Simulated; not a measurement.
# TlF: energies, forces and stress near the listed structure

A set of self-consistent runs on TlF under moves of single atoms, random distortions, further strains and shifts, distortions that keep the symmetry, other functionals, to map its energy surface near the listed cell.

Program: an electronic-structure code. Level of theory: DFT PBEsol, scalar-relativistic, plane waves, PAW. These are calculated values, not measurements.

1 further run of the same task is left out (set aside as unsound or not needed).

**1. Starting point**

Symmetry: Fmmm, No. 69, orthorhombic system. The conventional cell has a = 5.180 Å, b = 5.495 Å, c = 6.080 Å, α = 90.00°, β = 90.00°, γ = 90.00°. Tl (site symmetry mmm) has 4 F at 2.59 to 2.75 Å as nearest neighbours. F (site symmetry mmm) is surrounded by 4 Tl at 2.59 to 2.75 Å.

Coordinates:

```xyz
2
Lattice="0.0000 2.7475 3.0400 2.5900 0.0000 3.0400 2.5900 2.7475 0.0000" Properties=species:S:1:pos:R:3 pbc="T T T"
Tl    0.0000    0.0000    0.0000
F     2.5900    2.7475    3.0400
```

The structure comes from the Crystallography Open Database.

**2. Another functional, on a distorted cell: LDA**

What differs from the listed cell: strain xx, yy, zz, yz, xz, xy = +2.9, +2.9, +2.9, +0.0, +0.0, +0.0 %.

input.yaml reads:

```yaml
crystal:
  lattice:
    - [0.0, 2.826270825, 3.1271568]
    - [2.6642553, 0.0, 3.1271568]
    - [2.6642553, 2.826270825, 0.0]
  atoms:
    - { symbol: Tl, position: [0.0, 0.0, 0.0] }
    - { symbol: F, position: [0.5, 0.5, 0.5] }
basis:
  ecutwfc: 420
kpoints:
  mp_grid: { grid: [8, 8, 8] }
hamiltonian:
  xc: lda
scf:
  occupations: { method: gaussian, width: 0.02 }
output:
  forces: true
  stress: true
  eigenvalues: true
```

Standard output, shortened:

```text
Warning: RAYON_NUM_THREADS=1 ignored (pool sized by the plan → 1); use --threads N
[...]
Pseudopotentials: kind: paw
Pseudopotential: Tl, paw, valence charge 13, recommended cutoff 420 eV (normal), Tl.paw
Pseudopotential: F, paw, valence charge 7, recommended cutoff 420 eV (normal), F.paw
Functional definition: SPW92
[...]
Crystal: 2 atoms, lattice volume = 47.094 Å³
Basis set: ecut = 420 eV, 915 PW (Γ)
Bands: 14, of which v1, the nominal top of the filled ones, is band 10 counted from 1 (9 counted from 0)
Symmetry: 8 space group operations
Space group: Fmmm (ITA 69), of the structure as read, at distance tolerance 3.6e-5 Å
k-points: 95 of 512
[...]
SCF iter   1: F=—  HF=-11940.573270 eV  |F-HF|=—  |Δ(HF+E_count)|=         —  Δρ=1.67e-2  dr2=1.09e-1  ethr=1.77e-3  ⟨swp⟩=6.0  Hψ=7122  notcnv=0
[...]
SCF iter   6: F=-11940.545403 eV  HF=-11940.545403 eV  |F-HF|=4.84e-9  |Δ(HF+E_count)|=   2.81e-7  Δρ=8.63e-6  dr2=1.98e-8  ethr=5.00e-10  ⟨swp⟩=5.0  Hψ=6005  notcnv=0
[...]
SCF converged after 6 iterations
Free energy (F): -11940.545403 eV
[...]
E sigma→0 (E₀):  -11940.545403 eV
Fermi energy:    5.112511 eV
[...]
--- Forces (eV/Å), atoms counted from 1 ---
  atom   1  Tl     0.00000000     0.00000000    -0.00000000
  atom   2  F      0.00000000    -0.00000000    -0.00000000
[...]
--- Stress (GPa, compression-positive) ---
       -3.116397      -0.000000       0.000000
       -0.000000      -4.724648       0.000000
        0.000000       0.000000      -4.994765
  P = ⅓ Tr σ = -4.2786 GPa (-42.786 kbar)
--- Band table (eV; the first three rows and the last of 95) ---
  k-point 0: bands = ["-16.2540", "-5.2402", "-5.2078", "-5.2019", "-5.2017", "-5.0427", "-0.6479", "1.5903", "1.7964", "1.9705", "12.3082", "13.4374", "14.1721", "16.1908"]
[...]
```

It took 3.6 s on 1 thread of an Arm CPU, shared host; peak memory 0.32 GiB.

**3. A distortion that keeps the symmetry**

Against the listed cell: strain xx, yy, zz, yz, xz, xy = +0.3, -1.3, +2.5, +0.0, +0.0, +0.0 %.

input.yaml: that of step 2 with these lines changed.

```diff
@@ -2,5 +2,5 @@
   lattice:
-    - [0.0, 2.826270825, 3.1271568]
-    - [2.6642553, 0.0, 3.1271568]
-    - [2.6642553, 2.826270825, 0.0]
+    - [0.0, 2.712524325, 3.1165168]
+    - [2.5979772, 0.0, 3.1165168]
+    - [2.5979772, 2.712524325, 0.0]
   atoms:
@@ -13,3 +13,3 @@
 hamiltonian:
-  xc: lda
+  xc: pbesol
 scf:
```

Standard output, shortened:

```text
Warning: RAYON_NUM_THREADS=1 ignored (pool sized by the plan → 1); use --threads N
[...]
[... 3 set-up lines as earlier in the session ...]
Functional definition: PBEsol
[...]
Crystal: 2 atoms, lattice volume = 43.925 Å³
Basis set: ecut = 420 eV, 859 PW (Γ), exchange–correlation on 60×60×54 points (8 copies of the dense FFT grid, shifted against one another)
Bands: 14, of which v1, the nominal top of the filled ones, is band 10 counted from 1 (9 counted from 0)
[... 1 set-up line as earlier in the session ...]
Space group: Fmmm (ITA 69), of the structure as read, at distance tolerance 3.5e-5 Å
k-points: 95 of 512
[...]
SCF iter   1: F=—  HF=-12096.480136 eV  |F-HF|=—  |Δ(HF+E_count)|=         —  Δρ=1.25e-2  dr2=4.96e-2  ethr=1.77e-3  ⟨swp⟩=6.1  Hψ=7156  notcnv=0
[...]
SCF iter   6: F=-12096.466899 eV  HF=-12096.466899 eV  |F-HF|=7.41e-9  |Δ(HF+E_count)|=   1.86e-8  Δρ=6.64e-6  dr2=8.36e-9  ethr=5.00e-10  ⟨swp⟩=4.9  Hψ=5560  notcnv=0
[...]
SCF converged after 6 iterations
Free energy (F): -12096.466899 eV
[...]
E sigma→0 (E₀):  -12096.466899 eV
Fermi energy:    6.296515 eV
[...]
--- Forces (eV/Å), atoms counted from 1 ---
  atom   1  Tl     0.00000000    -0.00000000    -0.00000000
  atom   2  F      0.00000000     0.00000000     0.00000000
[...]
--- Stress (GPa, compression-positive) ---
        3.511657      -0.000000       0.000000
       -0.000000       0.777494       0.000000
        0.000000       0.000000      -2.417294
  P = ⅓ Tr σ = 0.6240 GPa (6.240 kbar)
--- Band table (eV; the first three rows and the last of 95) ---
  k-point 0: bands = ["-15.7825", "-4.2362", "-4.1705", "-4.1647", "-4.1616", "-3.9752", "0.3631", "2.3864", "2.5541", "2.8007", "13.6830", "15.3949", "15.9969", "17.4520"]
[...]
```

Wall time 3.6 s (1 thread of an Arm CPU, shared host); peak memory 0.33 GiB.

**4. One atom moved**

What differs from the listed cell: atom 2 (F) moved by 0.05 Å.

input.yaml reads:

```yaml
crystal:
  lattice:
    - [0.0, 2.7475, 3.04]
    - [2.59, 0.0, 3.04]
    - [2.59, 2.7475, 0.0]
  atoms:
    - { symbol: Tl, position: [0.0, 0.0, 0.0] }
    - { symbol: F, position: [0.4994483791, 0.4955943841, 0.513428782] }
basis:
  ecutwfc: 420
kpoints:
  mp_grid: { grid: [8, 8, 8] }
hamiltonian:
  xc: pbesol
scf:
  occupations: { method: gaussian, width: 0.02 }
output:
  forces: true
  stress: true
  eigenvalues: true
  populations: true
```

Standard output, shortened:

```text
Warning: RAYON_NUM_THREADS=1 ignored (pool sized by the plan → 1); use --threads N
[...]
[... 4 set-up lines as earlier in the session ...]
[...]
Crystal: 2 atoms, lattice volume = 43.265 Å³
Basis set: ecut = 420 eV, 831 PW (Γ), exchange–correlation on 60×54×54 points (8 copies of the dense FFT grid, shifted against one another)
Bands: 14, of which v1, the nominal top of the filled ones, is band 10 counted from 1 (9 counted from 0)
Symmetry: 1 space group operations
Space group: P1 (ITA 1), of the structure as read, at distance tolerance 3.5e-5 Å
k-points: 260 of 512 (time reversal used)
[...]
SCF iter   1: F=—  HF=-12096.494264 eV  |F-HF|=—  |Δ(HF+E_count)|=         —  Δρ=1.26e-2  dr2=5.00e-2  ethr=1.77e-3  ⟨swp⟩=6.0  Hψ=19583  notcnv=0
[...]
SCF iter   6: F=-12096.480955 eV  HF=-12096.480955 eV  |F-HF|=6.12e-9  |Δ(HF+E_count)|=   1.46e-8  Δρ=7.06e-6  dr2=9.57e-9  ethr=5.00e-10  ⟨swp⟩=4.9  Hψ=15788  notcnv=0
[...]
SCF converged after 6 iterations
Free energy (F): -12096.480955 eV
[...]
E sigma→0 (E₀):  -12096.480955 eV
Fermi energy:    6.444659 eV
[...]
--- Forces (eV/Å), atoms counted from 1 ---
  atom   1  Tl     0.02867403     0.00481963     0.00770255
  atom   2  F     -0.02863838    -0.00478218    -0.00770538
[...]
--- Stress (GPa, compression-positive) ---
        4.009935      -0.000715       0.000209
       -0.000715       0.349513      -0.001186
        0.000209      -0.001186      -2.183344
  P = ⅓ Tr σ = 0.7254 GPa (7.254 kbar)
--- Band table (eV; the first three rows and the last of 260) ---
  k-point 0: bands = ["-15.6449", "-4.0622", "-4.0047", "-4.0038", "-3.9955", "-3.8182", "0.4873", "2.5222", "2.7408", "2.9270", "14.1638", "15.4343", "16.2543", "17.5899"]
[...]
--- Löwdin populations: 2 sites ---
  site symbol       q [e]
     0     Tl     12.4775
     1      F      7.4878
  spilling = 0.001735 (of n_electrons = 20.000000)
```

Run time: 21 s. Hardware: 1 thread of an Arm CPU, shared host; peak memory 0.43 GiB.

Site by site:

| atom | Löwdin electrons |
| --- | --- |
| Tl1 | 12.48 |
| F2 | 7.49 |

**5. A change within a subgroup**

Against the listed cell: strain xx, yy, zz, yz, xz, xy = -0.6, +0.2, -3.2, +0.0, +0.0, +0.0 %; atoms moved by 0.25 Å root mean square, at most 0.25 Å.

input.yaml reads:

```yaml
crystal:
  lattice:
    - [0.0, 2.753517025, 2.9432368]
    - [2.5748485, 0.0, 2.9432368]
    - [2.5748485, 2.753517025, 0.0]
  atoms:
    - { symbol: Tl, position: [0.0411184211, 0.0411184211, -0.0411184211] }
    - { symbol: F, position: [0.4588815789, 0.4588815789, 0.5411184211] }
basis:
  ecutwfc: 420
kpoints:
  mp_grid: { grid: [8, 8, 8] }
hamiltonian:
  xc: pbesol
scf:
  occupations: { method: gaussian, width: 0.02 }
output:
  forces: true
  stress: true
  eigenvalues: true
```

Standard output, shortened:

```text
Warning: RAYON_NUM_THREADS=1 ignored (pool sized by the plan → 1); use --threads N
[...]
[... 4 set-up lines as earlier in the session ...]
[...]
Crystal: 2 atoms, lattice volume = 41.734 Å³
Basis set: ecut = 420 eV, 821 PW (Γ), exchange–correlation on 54×54×54 points (8 copies of the dense FFT grid, shifted against one another)
Bands: 14, of which v1, the nominal top of the filled ones, is band 10 counted from 1 (9 counted from 0)
Symmetry: 4 space group operations
Space group: Fmm2 (ITA 42), of the structure as read, at distance tolerance 3.5e-5 Å
k-points: 95 of 512 (time reversal used)
[...]
SCF iter   1: F=—  HF=-12096.506105 eV  |F-HF|=—  |Δ(HF+E_count)|=         —  Δρ=1.30e-2  dr2=5.09e-2  ethr=1.77e-3  ⟨swp⟩=6.1  Hψ=7186  notcnv=0
[...]
SCF iter   6: F=-12096.492655 eV  HF=-12096.492655 eV  |F-HF|=1.25e-8  |Δ(HF+E_count)|=   4.15e-8  Δρ=7.76e-6  dr2=1.19e-8  ethr=5.00e-10  ⟨swp⟩=5.0  Hψ=5979  notcnv=0
[...]
SCF converged after 6 iterations
Free energy (F): -12096.492655 eV
[...]
E sigma→0 (E₀):  -12096.492655 eV
Fermi energy:    6.849401 eV
[...]
--- Forces (eV/Å), atoms counted from 1 ---
  atom   1  Tl    -0.00000000     0.00000000    -0.17810847
  atom   2  F      0.00000000     0.00000000     0.17799040
[...]
--- Stress (GPa, compression-positive) ---
        4.482014       0.000000       0.000000
        0.000000       0.898849       0.000000
        0.000000       0.000000       2.482367
  P = ⅓ Tr σ = 2.6211 GPa (26.211 kbar)
--- Band table (eV; the first three rows and the last of 95) ---
  k-point 0: bands = ["-15.5107", "-3.6257", "-3.5947", "-3.5707", "-3.5390", "-3.4007", "0.8732", "2.9038", "3.0637", "3.1200", "15.3913", "15.4972", "15.9985", "17.8726"]
[...]
```

It took 5.7 s on 1 thread of an Arm CPU, shared host; peak memory 0.34 GiB.

Sizes of the forces (eV/Å): Tl1 0.18, F2 0.18.

(Part 1 of 2 ends here.)
